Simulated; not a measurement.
# HgMe2 (C₂H₆Hg): single points with varied inputs, part 2 of 2

Gaussian basis; the settings change from run to run. The steps go on from the part before.

## (9) PBE0/def2-TZVP

This run has atoms shaken by 0.15 Å, D3(BJ) dispersion.

File in.yaml:

```yaml
crystal:
  periodic: [false, false, false]
  atoms:
    - {symbol: Hg, position_ang: [0.010613, 0.084072, -0.143640]}
    - {symbol: C, position_ang: [-0.033004, 0.193820, 2.215672]}
    - {symbol: H, position_ang: [-0.389371, 0.842460, 2.433390]}
    - {symbol: H, position_ang: [1.006001, -0.355637, 2.627239]}
    - {symbol: H, position_ang: [-0.747622, -0.743655, 2.327178]}
    - {symbol: C, position_ang: [0.081507, 0.136553, -1.960408]}
    - {symbol: H, position_ang: [-1.045418, -0.321376, -2.534359]}
    - {symbol: H, position_ang: [0.483033, -0.666184, -2.459674]}
    - {symbol: H, position_ang: [0.513654, 1.208730, -2.378365]}
basis:
  gaussian: {orbitals: def2-TZVP}
hamiltonian: {xc: {name: PBE0}, dispersion: d3bj}
scf: {omitted_lower_state_checks: [starts]}
output: {forces: true}
```

Run with:

```bash
> dft run in.yaml --threads 2 --pin off --events-out ev --progress --plain --max-ram 4352MiB
```

Output, shortened:

```text
Functional definition: PBE0
  name "PBE0"
  cite "Adamo & Barone, J. Chem. Phys. 110, 6158 (1999) doi:10.1063/1.478522"
  cite "Perdew, Burke & Ernzerhof, Phys. Rev. Lett. 77, 3865 (1996) doi:10.1103/PhysRevLett.77.3865"
  parent pbe
[...]
1068 factors; their error is unknown
[...]
mean field -6339.56610622 eV, -232.9747572914 hartree, gradient 3.3e-5 eV, S^2 0.000000; 0 other end points of the search recorded, 0 dependent functions left out
[...]
reference -6339.56613935 eV, -232.9747585088 hartree; 19, 19 occupied and 122, 122 virtual orbitals, 1068 factors
Total energy: -6339.69300115 eV, -232.9794205939 hartree
Atom 0 at     0.010613     0.084072    -0.143640 Å, force    -0.024616     0.336549     8.999026 eV/Å
Atom 1 at    -0.033004     0.193820     2.215672 Å, force    14.307585   -30.098387   -10.413888 eV/Å
Atom 2 at    -0.389371     0.842460     2.433390 Å, force   -12.761269    25.233482     9.203536 eV/Å
Atom 3 at     1.006001    -0.355637     2.627239 Å, force    -2.750095     2.543428    -0.843291 eV/Å
Atom 4 at    -0.747622    -0.743655     2.327178 Å, force     1.014761     1.949271     0.038443 eV/Å
Atom 5 at     0.081507     0.136553    -1.960408 Å, force    -3.193039     2.148189    -8.264314 eV/Å
Atom 6 at    -1.045418    -0.321376    -2.534359 Å, force     2.401372     2.494631     1.685132 eV/Å
Atom 7 at     0.483033    -0.666184    -2.459674 Å, force     2.519731    -1.726616    -0.984205 eV/Å
Atom 8 at     0.513654     1.208730    -2.378365 Å, force    -1.514429    -2.880547     0.579561 eV/Å
Dipole moment:     0.011438    -0.073649    -0.300299 e Å
Checks for a lower state left out: starts
```

It took 3.4 s on 2 threads of Intel Xeon Platinum 8375C at 2.90GHz, shared host.

Largest force 34.915 eV/Å, dipole 1.49 D.

## (10) HSE06/def2-mTZVPP

Set apart from the defaults: charge +1, multiplicity 2.

File in.yaml:

```yaml
crystal:
  periodic: [false, false, false]
  atoms:
    - {symbol: Hg, position_ang: [0.000046, 0.000085, 0.000001]}
    - {symbol: C, position_ang: [-0.003465, -0.014833, 2.095404]}
    - {symbol: H, position_ang: [-0.437685, 0.908521, 2.484087]}
    - {symbol: H, position_ang: [1.014700, -0.105213, 2.479297]}
    - {symbol: H, position_ang: [-0.589415, -0.856101, 2.471073]}
    - {symbol: C, position_ang: [0.003497, 0.014888, -2.095404]}
    - {symbol: H, position_ang: [-1.018485, 0.017722, -2.479776]}
    - {symbol: H, position_ang: [0.515265, -0.868103, -2.483502]}
    - {symbol: H, position_ang: [0.515542, 0.903036, -2.471180]}
basis:
  gaussian: {orbitals: def2-mTZVPP}
total_charge: 1
magnetization: {spin_polarized: true, initial_magnetization: 1}
hamiltonian: {xc: {name: HSE06}}
scf: {omitted_lower_state_checks: [starts]}
output: {forces: true}
```

Launched as before.

Output:

```text
Functional definition: HSE06
  name "HSE06"
  cite "Heyd, Scuseria & Ernzerhof, J. Chem. Phys. 118, 8207 (2003) doi:10.1063/1.1564060"
  cite "Krukau, Vydrov, Izmaylov & Scuseria, J. Chem. Phys. 125, 224106 (2006) doi:10.1063/1.2404663"
  cite "Heyd & Scuseria, J. Chem. Phys. 120, 7274 (2004) doi:10.1063/1.1668634"
  cite "Ernzerhof & Perdew, J. Chem. Phys. 109, 3313 (1998) doi:10.1063/1.476928"
  cite "Perdew, Burke & Ernzerhof, Phys. Rev. Lett. 77, 3865 (1996) doi:10.1103/PhysRevLett.77.3865"
  parent pbe
  parameter a = 0.25
  parameter omega = 0.11/bohr
  # The whole range is PBE's own exchange, as in plane waves. The composition of these papers is wPBEh.
  exchange = pbe_x - a*pbe_x_sr(omega) + a*exact_x_sr(omega)
  correlation = pbe_c
these checks for a lower state are left out or cut short: starts
1057 factors; integrals over basis functions are off by at most 4.2e-4 eV
89 factors; integrals over basis functions are off by at most 3.8e-6 eV
mean field evaluation 1: about -6313.3699 eV, gradient 6.8e1 eV
mean field evaluation 2: about -6293.5231 eV, gradient 9.0e1 eV
mean field evaluation 4: about -6336.6080 eV, gradient 5.0e0 eV
mean field evaluation 8: about -6336.7668 eV, gradient 2.0e-1 eV
mean field evaluation 16: about -6336.7671 eV, gradient 6.6e-5 eV
mean field -6336.76710171 eV, -232.8718957730 hartree, gradient 6.6e-5 eV, S^2 0.764095; 0 other end points of the search recorded, 0 dependent functions left out
the calculation of the forces begins
reference -6336.76713767 eV, -232.8718970943 hartree; 19, 18 occupied and 85, 86 virtual orbitals, 1057 factors
Total energy: -6336.76713767 eV, -232.8718970943 hartree
Atom 0 at     0.000046     0.000085     0.000001 Å, force     0.000121     0.000202    -0.000006 eV/Å
Atom 1 at    -0.003465    -0.014833     2.095404 Å, force    -0.004919    -0.020410     2.838446 eV/Å
Atom 2 at    -0.437685     0.908521     2.484087 Å, force    -0.126675     0.277788    -0.634893 eV/Å
Atom 3 at     1.014700    -0.105213     2.479297 Å, force     0.301632    -0.021280    -0.636289 eV/Å
Atom 4 at    -0.589415    -0.856101     2.471073 Å, force    -0.171651    -0.242787    -0.638400 eV/Å
Atom 5 at     0.003497     0.014888    -2.095404 Å, force     0.004622     0.019834    -2.838434 eV/Å
Atom 6 at    -1.018485     0.017722    -2.479776 Å, force    -0.302727    -0.004430     0.635940 eV/Å
Atom 7 at     0.515265    -0.868103    -2.483502 Å, force     0.149844    -0.265689     0.634850 eV/Å
Atom 8 at     0.515542     0.903036    -2.471180 Å, force     0.149752     0.256773     0.638788 eV/Å
Dipole moment:    -0.000032    -0.000062    -0.000002 e Å
Checks for a lower state left out: starts
```

It took 5.5 s on 2 threads of Intel Xeon Platinum 8375C at 2.90GHz, shared host.

Largest force 2.839 eV/Å, ⟨S²⟩ 0.764.

## (11) wB97X/def2-SVP

Set apart from the defaults: charge -1, multiplicity 2.

Changes to in.yaml since step 10:

```diff
@@ -13,6 +13,6 @@
 basis:
-  gaussian: {orbitals: def2-mTZVPP}
-total_charge: 1
+  gaussian: {orbitals: def2-SVP}
+total_charge: -1
 magnetization: {spin_polarized: true, initial_magnetization: 1}
-hamiltonian: {xc: {name: HSE06}}
+hamiltonian: {xc: {name: wB97X}}
 scf: {omitted_lower_state_checks: [starts]}
```

Same command.

Output, shortened:

```text
Functional definition: wB97X
  name "wB97X"
  cite "Chai & Head-Gordon, J. Chem. Phys. 128, 084106 (2008) doi:10.1063/1.2834918"
  cite "Becke, J. Chem. Phys. 107, 8554 (1997) doi:10.1063/1.475007"
[...]
  # The coefficients of nought are those of the uniform gas.
[...]
      + exact_x_lr(omega)
[...]
      + integral(e_c_pw_opposite_spin*poly(b97_u_opposite, 1, cos1, cos2, cos3, cos4))
[...]
938 factors; integrals over basis functions are off by at most 1.1e-3 eV
259 factors; integrals over basis functions are off by at most 8.1e-6 eV
[...]
mean field -6344.32766192 eV, -233.1497412359 hartree, gradient 2.0e-10 eV, S^2 0.751837; 0 other end points of the search recorded, 0 dependent functions left out
[...]
reference -6344.32763916 eV, -233.1497403995 hartree; 20, 19 occupied and 70, 71 virtual orbitals, 938 factors
Total energy: -6344.32763916 eV, -233.1497403995 hartree
Atom 0 at     0.000046     0.000085     0.000001 Å, force     0.016948    -0.011512    -0.000131 eV/Å
Atom 1 at    -0.003465    -0.014833     2.095404 Å, force    -0.182094    -0.201720     0.007817 eV/Å
Atom 2 at    -0.437685     0.908521     2.484087 Å, force    -0.083753     0.320110     0.210817 eV/Å
Atom 3 at     1.014700    -0.105213     2.479297 Å, force     0.343011     0.021711     0.196957 eV/Å
Atom 4 at    -0.589415    -0.856101     2.471073 Å, force    -0.129596    -0.201413     0.283187 eV/Å
Atom 5 at     0.003497     0.014888    -2.095404 Å, force     0.123438     0.241884    -0.007584 eV/Å
Atom 6 at    -1.018485     0.017722    -2.479776 Å, force    -0.330495    -0.057248    -0.206145 eV/Å
Atom 7 at     0.515265    -0.868103    -2.483502 Å, force     0.120566    -0.317459    -0.201768 eV/Å
Atom 8 at     0.515542     0.903036    -2.471180 Å, force     0.121974     0.205647    -0.283151 eV/Å
Dipole moment:    -0.002751     0.001942     0.000020 e Å
Checks for a lower state left out: starts
```

Run time: 2.2 min. Hardware: 2 threads of Intel Xeon Platinum 8375C at 2.90GHz, shared host.

Largest force 0.396 eV/Å, ⟨S²⟩ 0.752.

## (12) SPW92/def2-TZVP

Set apart from the defaults: relativity set to scalar.

Changes to in.yaml since step 11:

```diff
@@ -13,6 +13,4 @@
 basis:
-  gaussian: {orbitals: def2-SVP}
-total_charge: -1
-magnetization: {spin_polarized: true, initial_magnetization: 1}
-hamiltonian: {xc: {name: wB97X}}
+  gaussian: {orbitals: def2-TZVP}
+hamiltonian: {xc: {name: SPW92}, pseudopotentials: {relativity: scalar}}
 scf: {omitted_lower_state_checks: [starts]}
```

Launched as before.

Output, shortened:

```text
Functional definition: SPW92
  name "SPW92"
  cite "Dirac, Proc. Camb. Phil. Soc. 26, 376 (1930) doi:10.1017/S0305004100016108"
  cite "Slater, Phys. Rev. 81, 385 (1951) doi:10.1103/PhysRev.81.385"
  cite "Perdew & Wang, Phys. Rev. B 45, 13244 (1992) doi:10.1103/PhysRevB.45.13244"
[...]
1014 factors; their error is unknown
[...]
mean field -6322.80778932 eV, -232.3589005044 hartree, gradient 4.7e-5 eV, S^2 0.000000; 0 other end points of the search recorded, 0 dependent functions left out
[...]
reference -6322.80782909 eV, -232.3589019659 hartree; 19, 19 occupied and 122, 122 virtual orbitals, 1014 factors
Total energy: -6322.80782909 eV, -232.3589019659 hartree
Relativity: scalar
Atom 0 at     0.000046     0.000085     0.000001 Å, force     0.000202     0.000295    -0.000012 eV/Å
Atom 1 at    -0.003465    -0.014833     2.095404 Å, force     0.000885     0.003968    -0.566309 eV/Å
Atom 2 at    -0.437685     0.908521     2.484087 Å, force    -0.119876     0.255510     0.061021 eV/Å
Atom 3 at     1.014700    -0.105213     2.479297 Å, force     0.281461    -0.024694     0.059717 eV/Å
Atom 4 at    -0.589415    -0.856101     2.471073 Å, force    -0.161934    -0.232181     0.057844 eV/Å
Atom 5 at     0.003497     0.014888    -2.095404 Å, force    -0.000928    -0.004092     0.566331 eV/Å
Atom 6 at    -1.018485     0.017722    -2.479776 Å, force    -0.282562     0.000408    -0.060120 eV/Å
Atom 7 at     0.515265    -0.868103    -2.483502 Å, force     0.141389    -0.244360    -0.061137 eV/Å
Atom 8 at     0.515542     0.903036    -2.471180 Å, force     0.141363     0.245145    -0.057335 eV/Å
Dipole moment:    -0.000014    -0.000025     0.000001 e Å
Checks for a lower state left out: starts
```

It took 2 s on 2 threads of Intel Xeon Platinum 8375C at 2.90GHz, shared host.

Largest force 0.566 eV/Å, dipole 0.00 D.

## (13) All runs side by side

```tsv
level	charge	multiplicity	geometry	functions	energy (eV)	time
B3LYP5/def2-SVP	0	1	relaxed	90	-6344.840	1.4 s
B97/def2-mTZVP	1	2	relaxed	92	-6339.586	9.5 s
revPBE/def2-SVPD	0	1	relaxed	123	-6348.422	1.4 s
B2GP-PLYP/def2-mTZVPP	0	1	relaxed	104	-6335.968	7 s
revPBE/def2-mTZVP	0	3	relaxed	92	-6344.883	4.4 s
RPBE/def2-mTZVP	0	1	shaken	92	-6351.565	1.1 s
wPBEh/def2-TZVP	0	1	shaken	141	-6343.191	4.4 s
PBE0/def2-TZVP	0	1	shaken	141	-6339.693	3.4 s
HSE06/def2-mTZVPP	1	2	relaxed	104	-6336.767	5.5 s
wB97X/def2-SVP	-1	2	relaxed	90	-6344.328	2.2 min
SPW92/def2-TZVP	0	1	relaxed	141	-6322.808	2 s
```

## (14) Results

This closing draws on all 2 parts.

| quantity | value |
| --- | --- |
| runs | 11 |
| quickest | RPBE/def2-mTZVP, 1.1 s |
| slowest | wB97X/def2-SVP, 2.2 min |
| spread of total energies, same state and geometry | 25.6 eV |
| dipole, same state and geometry | 0.00 to 0.00 D |

wB97X/def2-SVP took 113 times as long as RPBE/def2-mTZVP. The jobs differ in tasks and options as well as level. Total energies at one charge and spin differ by 26 eV between levels, so only differences within one level mean anything. At the PBE0-D4/def2-TZVP geometry and in the same state, runs without warnings or point charges leave forces up to 0.57 eV/Å (SPW92/def2-TZVP), against 34.9 eV/Å where the atoms were moved.
